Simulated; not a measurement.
# Molecular dynamics of K$_{5}$Cr$_{2}$O$_{16}$, charge -1

The input (input.yaml):

```yaml
crystal:
  lattice:
    - [6.82788, 0.0, 0.0]
    - [0.0, 6.82788, 0.0]
    - [0.0, 0.0, 7.725072]
  atoms:
    - { symbol: K, position: [0.01982514, -0.03032337, 0.48350515] }
    - { symbol: K, position: [0.01289545, 0.49304533, 0.29250246] }
    - { symbol: K, position: [0.46733625, 0.0203654, 0.22303939] }
    - { symbol: Cr, position: [-0.0112906, -0.00075482, 0.00608843], spin: 1.5 }
    - { symbol: O, position: [0.10710765, 0.1359579, 0.19256105] }
    - { symbol: O, position: [0.14668699, 0.90473474, 0.82737583] }
    - { symbol: O, position: [0.38891818, 0.37127905, 0.65617706] }
    - { symbol: O, position: [0.84908863, 0.09889267, 0.82083203] }
    - { symbol: O, position: [0.15711967, 0.23504521, 0.01511066] }
    - { symbol: O, position: [0.71429468, 0.29539706, 0.4862856] }
    - { symbol: O, position: [0.28416903, 0.32563509, 0.49337492] }
    - { symbol: O, position: [0.32021463, 0.71361469, 0.47504789] }
    - { symbol: K, position: [0.4981978, 0.52164743, 0.00013141] }
    - { symbol: K, position: [0.51121191, -0.01041517, 0.74950054] }
    - { symbol: Cr, position: [0.50409657, 0.50934775, 0.49216483], spin: 1.5 }
    - { symbol: O, position: [0.62469678, 0.61059339, 0.6867972] }
    - { symbol: O, position: [0.63147571, 0.36666478, 0.3195736] }
    - { symbol: O, position: [0.882516, 0.85927621, 0.1873694] }
    - { symbol: O, position: [0.40076435, 0.6324269, 0.30315379] }
    - { symbol: O, position: [0.72565987, 0.67067472, 0.53999587] }
    - { symbol: O, position: [0.22185303, 0.82868536, 0.99599708] }
    - { symbol: O, position: [0.8046283, 0.76948702, 0.02384814] }
    - { symbol: O, position: [0.7410525, 0.16759021, 0.9854051] }
magnetization:
  spin_polarized: true
total_charge: -1
basis:
  ecutwfc: 420.0
kpoints:
  mp_grid: { grid: [1, 1, 1] }
hamiltonian:
  xc: pbesol
scf:
  occupations: { method: fermi_dirac, width: 0.05 }
  lower_state_search: "off"
md:
  timestep: 1
  n_steps: 340
  ensemble: nvt_langevin
  temperature: 800.0
  initial_velocities: maxwell_boltzmann
  seed: 84499
  friction: 0.05
```

Command:

```bash
$ dft run input.yaml --threads 2 --pin off --max-ram 5120MiB --backend cpu --events-out ev --progress --plain --runs-dir out
```

It goes on from the last frame of an earlier run, with new velocities.

Output, in part (step lines):

```
md step     0: t =     0.00 fs  T =   765.2 K  F+E_penalty+E_count = -23230.70506674 eV  E_kin = 2.274976 eV  (20 SCF iters)
md step     1: t =     1.00 fs  T =   765.3 K  F+E_penalty+E_count = -23230.64074007 eV  E_kin = 2.275245 eV  (11 SCF iters)
md step     2: t =     2.00 fs  T =   679.1 K  F+E_penalty+E_count = -23230.59842553 eV  E_kin = 2.018876 eV  (11 SCF iters)
md step     3: t =     3.00 fs  T =   594.0 K  F+E_penalty+E_count = -23230.56540752 eV  E_kin = 1.765912 eV  (11 SCF iters)
md step     4: t =     4.00 fs  T =   512.9 K  F+E_penalty+E_count = -23230.52126416 eV  E_kin = 1.524918 eV  (11 SCF iters)
md step     5: t =     5.00 fs  T =   547.4 K  F+E_penalty+E_count = -23230.51369568 eV  E_kin = 1.627444 eV  (11 SCF iters)
md step     6: t =     6.00 fs  T =   646.8 K  F+E_penalty+E_count = -23230.55457094 eV  E_kin = 1.923049 eV  (11 SCF iters)
md step     7: t =     7.00 fs  T =   730.8 K  F+E_penalty+E_count = -23230.60740832 eV  E_kin = 2.172598 eV  (11 SCF iters)
[... lines left out ...]
md step   340: t =   340.00 fs  T =   875.0 K  F+E_penalty+E_count = -23230.76330794 eV  E_kin = 2.601384 eV  (10 SCF iters)
```

The steps, from the saved trajectory:

| time (fs) | T (K) | potential energy less start (eV) |
| --- | --- | --- |
| 0.0 | 765 | 0.000 |
| 11.0 | 795 | 0.000 |
| 22.0 | 1031 | -0.187 |
| 33.0 | 997 | 0.161 |
| 44.0 | 728 | 0.479 |
| 55.0 | 734 | 0.576 |
| 66.0 | 980 | 0.435 |
| 77.0 | 832 | 0.710 |
| 88.0 | 915 | 0.807 |
| 99.0 | 525 | 1.794 |
| 110.0 | 906 | 1.247 |
| 121.0 | 1073 | 1.303 |
| 132.0 | 933 | 0.654 |
| 143.0 | 766 | 0.728 |
| 154.0 | 933 | 0.826 |
| 165.0 | 620 | 0.946 |
| 176.0 | 864 | 0.622 |
| 187.0 | 723 | 0.593 |
| 198.0 | 657 | 0.684 |
| 209.0 | 624 | 0.741 |
| 220.0 | 796 | 0.205 |
| 231.0 | 791 | 0.145 |
| 242.0 | 669 | 0.239 |
| 253.0 | 898 | 0.412 |
| 264.0 | 800 | 0.738 |
| 275.0 | 936 | 0.415 |
| 286.0 | 769 | 0.375 |
| 297.0 | 667 | 0.511 |
| 308.0 | 813 | 0.702 |
| 319.0 | 718 | 0.567 |
| 330.0 | 638 | 0.549 |

The run went to its last step. A run of 0.34 ps of so small a system gives no equilibrium averages. No Hubbard correction was used and the magnetic state wasn't searched. Limits of this set-up: coarse k mesh, charged cell in a uniform background, uncorrected.

Mean squared displacements from the first frame to the last, about the centre of mass: K 0.28 Å², Cr 0.05 Å², O 0.11 Å².

Last frame:

```xyz
23
Lattice="6.8279 0.0000 0.0000 0.0000 6.8279 0.0000 0.0000 0.0000 7.7251" Properties=species:S:1:pos:R:3
K 0.154 0.205 3.993
K 0.124 3.511 2.306
K 3.393 0.050 1.713
Cr -0.136 -0.077 0.147
O 0.484 1.039 1.574
O 1.076 6.049 6.695
O 2.596 2.209 5.146
O 5.860 0.635 6.367
O 1.122 1.591 0.451
O 4.831 1.652 3.433
O 2.119 1.897 3.863
O 2.440 4.569 3.860
K 3.880 3.056 -0.341
K 3.977 -0.755 5.514
Cr 3.611 3.077 3.759
O 4.719 3.590 5.117
O 4.342 2.404 2.317
O 5.790 5.602 1.326
O 2.659 4.087 2.500
O 5.068 4.385 3.979
O 1.247 5.343 7.994
O 5.633 5.185 0.024
O 5.051 0.958 7.501
```

The run took 23 min on 2 threads of Arm Neoverse V1 (shared host), peak memory 0.59 GiB.
